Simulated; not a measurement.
**BH₃Br (doublet): from Hartree-Fock to the top rungs at distance B1–H4 along a hydrogen transfer = 1.110 Å, cc-pVDZ**

How much of the correlation energy of BH₃Br (doublet) does each wave-function method recover here?

The runs use an electronic-structure code, Gaussian basis; cc-pVDZ, core rule «outside noble gas», up to 15 orbitals frozen.

Plan: UHF; CCSD(T) on ROHF; CCSD(T) on UHF; BCCD(T) on ROHF; CISD; CCSDT(Q) on ROHF; CCSDT(Q) on UHF; CASSCF and MRCISD+Q, 3 electrons in 3 orbitals; CASSCF and NEVPT2, 3 electrons in 3 orbitals.

8 further runs of the same task are left out: 1 for a known fault of the program, 5 that didn't finish, 2 set aside as unsound or not needed.

### 1 The geometry

The geometry derives from fragments relaxed apart (PBE0/def2-TZVP) and kept rigid, so it is no stationary point. A hydrogen atom is moved between rigid fragments. No spin-orbit coupling is included. The filled d shell of Br may be among the frozen orbitals whatever the setting's name suggests; the logs give the count.

5 atoms, charge 0, spin multiplicity 2.

Atoms are counted from 1 here; the program's logs count them from 0.

Bond lengths: B1–H2 1.193 Å, B1–H3 1.193 Å, B1–H4 1.110 Å. Angles: H2–B1–H3 120.0°, H2–B1–H4 120.0°, H3–B1–H4 120.0°.

Coordinates:

```xyz
5
BBrH3
B    -3.0141    0.0000    0.0000
H    -3.6108    1.0336    0.0000
H    -3.6108   -1.0336    0.0000
H    -1.9041    0.0000    0.0000
Br    0.5229    0.0000    0.0000
```

In the tables R marks a restricted open-shell determinant and U an unrestricted one; 'pair' is the active space of 3 electrons in 3 orbitals; energies count from the table's Hartree-Fock row.

### 2 UHF

in.yaml

```yaml
crystal:
  periodic: [false, false, false]
  atoms:
    - {symbol: B, position_ang: [-3.014080, 0.000000, 0.000000]}
    - {symbol: H, position_ang: [-3.610813, 1.033571, 0.000000]}
    - {symbol: H, position_ang: [-3.610814, -1.033571, 0.000000]}
    - {symbol: H, position_ang: [-1.904080, 0.000000, 0.000000]}
    - {symbol: Br, position_ang: [0.522920, 0.000000, 0.000000]}
basis:
  gaussian: {orbitals: cc-pVDZ}
magnetization: {spin_polarized: true, initial_magnetization: 1}
hamiltonian: {xc: hf}
output: {orbitals: {seedname: orbitals}}
```

The run is started by

```
$ dft run in.yaml --threads 1 --pin off --events-out ev --progress --plain --max-ram 2393MiB
```

The program printed:

```text
Functional definition: HF
  name "HF"
  cite "Fock, Z. Phys. 61, 126 (1930) doi:10.1007/BF01340294"
  parent pbe
  exchange = exact_x
  correlation = 0
574 factors; integrals over basis functions are off by at most 1.1e-3 eV
mean field evaluation 1: about -70713.9648 eV, gradient 9.7e0 eV
mean field evaluation 2: about -70713.9837 eV, gradient 9.7e0 eV
mean field evaluation 4: about -70715.5499 eV, gradient 1.5e0 eV
mean field evaluation 8: about -70715.6008 eV, gradient 8.5e-4 eV
mean field evaluation 16: about -70714.8456 eV, gradient 7.6e0 eV
mean field evaluation 32: about -70715.3855 eV, gradient 3.9e0 eV
mean field evaluation 64: about -70715.3958 eV, gradient 3.3e-6 eV
mean field -70715.60075310 eV, -2598.7503949207 hartree, gradient 7.8e-6 eV, S^2 0.756230; 3 other end points of the search recorded, 0 dependent functions left out
reference -70715.60075310 eV, -2598.7503949207 hartree; 22, 21 occupied and 34, 35 virtual orbitals, 574 factors
Total energy: -70715.60075310 eV, -2598.7503949207 hartree
```

It took 1.3 s on 1 thread of Intel Xeon 6975P-C, shared host.

From the report: ⟨S²⟩ of the determinant 0.756 (pure doublet: 0.75).

### 3 CCSD(T) on ROHF

Edit in.yaml of step 2 so:

```diff
@@ -10,4 +10,4 @@
   gaussian: {orbitals: cc-pVDZ}
-magnetization: {spin_polarized: true, initial_magnetization: 1}
-hamiltonian: {xc: hf}
-output: {orbitals: {seedname: orbitals}}
+magnetization: {spin_polarized: false, initial_magnetization: 1}
+correlation: {method: ccsd_t, electrons: outside_noble_gas}
+output: {forces: true}
```

Launched as before.

The program printed, shortened:

```text
Functional definition: HF
  name "HF"
  cite "Fock, Z. Phys. 61, 126 (1930) doi:10.1007/BF01340294"
  parent pbe
[...]
574 factors; integrals over basis functions are off by at most 1.1e-3 eV
[...]
mean field -70715.50380231 eV, -2598.7468320449 hartree, gradient 3.7e-6 eV, S^2 0.750000; 13 other end points of the search recorded, 0 dependent functions left out
[...]
determinant -70715.50380231 eV, -2598.7468320449 hartree, with singles and doubles -70721.71737489 eV, -2598.9751766256 hartree
determinant -70715.30089189 eV, -2598.7393752245 hartree, with singles and doubles -70721.50875656 eV, -2598.9675100433 hartree
determinant -70715.28987628 eV, -2598.7389704083 hartree, with singles and doubles -70721.49878881 eV, -2598.9671437351 hartree
determinant -70715.50380231 eV, -2598.7468320449 hartree, with singles and doubles -70721.71734172 eV, -2598.9751754065 hartree
[...]
reference -70715.50380231 eV, -2598.7468320449 hartree; 7, 6 occupied and 34, 35 virtual orbitals, 574 factors
second order -5.13954199 eV of doubles, -0.06525291 eV of singles
cycle   1  -6.21354419 eV  change   -4.8e-6 eV  update   3.0e-6
[...]
cycle   5  -6.21354625 eV  change    9.8e-8 eV  update   1.0e-7
perturbative correction -0.07256687 eV, -0.0026667832 hartree
[...]
Total energy: -70721.78991543 eV, -2598.9778424413 hartree
Atom 0 at    -3.014080     0.000000     0.000000 Å, force    -2.792831     0.000000     0.000000 eV/Å
Atom 1 at    -3.610813     1.033571     0.000000 Å, force    -0.173139     0.317726    -0.000000 eV/Å
Atom 2 at    -3.610814    -1.033571     0.000000 Å, force    -0.173139    -0.317726     0.000000 eV/Å
Atom 3 at    -1.904080     0.000000     0.000000 Å, force     2.914835    -0.000000    -0.000000 eV/Å
Atom 4 at     0.522920     0.000000     0.000000 Å, force     0.224274    -0.000000     0.000000 eV/Å
Dipole moment:    -0.063678     0.000000    -0.000000 e Å
```

Wall time 8.5 s (1 thread of Intel Xeon 6975P-C, shared host).

From the report: correlation -6.2861 eV; T1 0.010; largest double amplitude 0.04.

### 4 CCSD(T) on UHF

Edit in.yaml of step 3 so:

```diff
@@ -10,3 +10,3 @@
   gaussian: {orbitals: cc-pVDZ}
-magnetization: {spin_polarized: false, initial_magnetization: 1}
+magnetization: {spin_polarized: true, initial_magnetization: 1}
 correlation: {method: ccsd_t, electrons: outside_noble_gas}
```

Launched as before.

The program printed, shortened:

```text
Functional definition: HF
  name "HF"
  cite "Fock, Z. Phys. 61, 126 (1930) doi:10.1007/BF01340294"
  parent pbe
[...]
574 factors; integrals over basis functions are off by at most 1.1e-3 eV
[...]
mean field -70715.60075310 eV, -2598.7503949207 hartree, gradient 1.3e-6 eV, S^2 0.756230; 13 other end points of the search recorded, 0 dependent functions left out
determinant -70715.60075310 eV, -2598.7503949207 hartree, with singles and doubles -70721.72153633 eV, -2598.9753295555 hartree
determinant -70715.39577714 eV, -2598.7428621931 hartree, with singles and doubles -70721.51293433 eV, -2598.9676635735 hartree
determinant -70715.38473285 eV, -2598.7424563230 hartree, with singles and doubles -70721.50296072 eV, -2598.9672970501 hartree
determinant -70715.60075310 eV, -2598.7503949207 hartree, with singles and doubles -70721.72149809 eV, -2598.9753281504 hartree
[...]
reference -70715.60075310 eV, -2598.7503949207 hartree; 7, 6 occupied and 34, 35 virtual orbitals, 574 factors
second order -5.09281405 eV of doubles, -0.00000000 eV of singles
cycle   1  -6.12074966 eV  change   -4.7e-6 eV  update   3.0e-6
[...]
cycle   5  -6.12075167 eV  change    9.6e-8 eV  update   9.5e-8
perturbative correction -0.07073279 eV, -0.0025993821 hartree
[...]
Total energy: -70721.79223756 eV, -2598.9779277777 hartree
Atom 0 at    -3.014080     0.000000     0.000000 Å, force    -2.792354     0.000000     0.000000 eV/Å
Atom 1 at    -3.610813     1.033571     0.000000 Å, force    -0.173207     0.317697    -0.000000 eV/Å
Atom 2 at    -3.610814    -1.033571     0.000000 Å, force    -0.173207    -0.317697     0.000000 eV/Å
Atom 3 at    -1.904080     0.000000     0.000000 Å, force     2.914026    -0.000000    -0.000000 eV/Å
Atom 4 at     0.522920     0.000000     0.000000 Å, force     0.224741    -0.000000     0.000000 eV/Å
Dipole moment:    -0.063550     0.000000    -0.000000 e Å
```

Wall time 8 s (1 thread of Intel Xeon 6975P-C, shared host).

From the report: ⟨S²⟩ of the determinant 0.756 (pure doublet: 0.75); correlation -6.1915 eV; T1 0.007; largest double amplitude 0.04.

### 5 BCCD(T) on ROHF

Edit in.yaml of step 4 so:

```diff
@@ -10,4 +10,3 @@
   gaussian: {orbitals: cc-pVDZ}
-magnetization: {spin_polarized: true, initial_magnetization: 1}
-correlation: {method: ccsd_t, electrons: outside_noble_gas}
-output: {forces: true}
+magnetization: {spin_polarized: false, initial_magnetization: 1}
+correlation: {method: bccd_t, electrons: outside_noble_gas}
```

Launched as before.

The program printed, shortened:

```text
Functional definition: HF
  name "HF"
  cite "Fock, Z. Phys. 61, 126 (1930) doi:10.1007/BF01340294"
  parent pbe
[...]
574 factors; integrals over basis functions are off by at most 1.1e-3 eV
[...]
mean field -70715.50380231 eV, -2598.7468320449 hartree, gradient 3.7e-6 eV, S^2 0.750000; 13 other end points of the search recorded, 0 dependent functions left out
[...]
determinant -70715.50380231 eV, -2598.7468320449 hartree, with singles and doubles -70721.71737489 eV, -2598.9751766256 hartree
determinant -70715.30089189 eV, -2598.7393752245 hartree, with singles and doubles -70721.50875656 eV, -2598.9675100433 hartree
determinant -70715.28987628 eV, -2598.7389704083 hartree, with singles and doubles -70721.49878881 eV, -2598.9671437351 hartree
determinant -70715.50380231 eV, -2598.7468320449 hartree, with singles and doubles -70721.71734172 eV, -2598.9751754065 hartree
determinant -70715.30089189 eV, -2598.7393752245 hartree, with singles and doubles -70721.50873449 eV, -2598.9675092320 hartree
determinant -70715.28987628 eV, -2598.7389704083 hartree, with singles and doubles -70721.49877570 eV, -2598.9671432533 hartree
15 core orbitals not correlated: weight in the atoms' cores, before any rotation towards them, 1.000 or more for the frozen orbitals, at most 0.000 for the correlated occupied ones
reference -70715.50380231 eV, -2598.7468320449 hartree; 7, 6 occupied and 34, 35 virtual orbitals, 574 factors
second order -5.13954199 eV of doubles, -0.06525291 eV of singles
cycle   1  -6.21390861 eV  change   -3.7e-4 eV  update   1.0e-3
[...]
cycle   5  -6.21323146 eV  change   -3.2e-6 eV  update   1.5e-5
perturbative correction -0.07291593 eV, -0.0026796109 hartree
Total energy: -70721.78994970 eV, -2598.9778437007 hartree
```

Run time: 7 s. Hardware: 1 thread of Intel Xeon 6975P-C, shared host.

From the report: correlation -6.2861 eV; largest double amplitude 0.04.

### 6 CISD

Edit in.yaml of step 5 so:

```diff
@@ -11,2 +11,2 @@
 magnetization: {spin_polarized: false, initial_magnetization: 1}
-correlation: {method: bccd_t, electrons: outside_noble_gas}
+correlation: {active_space: {ras: {orbitals: [6, 1, 34], electrons: 13, max_holes: 2, max_particles: 2}, fixed_orbitals: true}}
```

Same command.

The program printed:

```text
Functional definition: HF
  name "HF"
  cite "Fock, Z. Phys. 61, 126 (1930) doi:10.1007/BF01340294"
  parent pbe
  exchange = exact_x
  correlation = 0
574 factors; integrals over basis functions are off by at most 1.1e-3 eV
mean field evaluation 1: about -70713.7240 eV, gradient 1.2e1 eV
mean field evaluation 2: about -70713.7426 eV, gradient 1.2e1 eV
mean field evaluation 4: about -70715.4791 eV, gradient 1.7e0 eV
mean field evaluation 8: about -70715.5037 eV, gradient 7.8e-2 eV
mean field evaluation 16: about -70715.3008 eV, gradient 5.8e-2 eV
mean field evaluation 32: about -70715.3179 eV, gradient 2.6e-1 eV
mean field evaluation 64: about -70715.3009 eV, gradient 2.9e-2 eV
mean field evaluation 96: about -70715.2899 eV, gradient 3.1e-2 eV
mean field -70715.50380231 eV, -2598.7468320449 hartree, gradient 3.7e-6 eV, S^2 0.750000; 13 other end points of the search recorded, 0 dependent functions left out
reference -70715.50380231 eV, -2598.7468320449 hartree; 22, 21 occupied and 34, 35 virtual orbitals, 574 factors
state -70721.26125459 eV, -2598.9584145138 hartree
Total energy: -70721.26125459 eV, -2598.9584145138 hartree
```

It took 4 s on 1 thread of Intel Xeon 6975P-C, shared host.

From the report: 29,323 determinants.

(Part 1 of 2 ends here.)
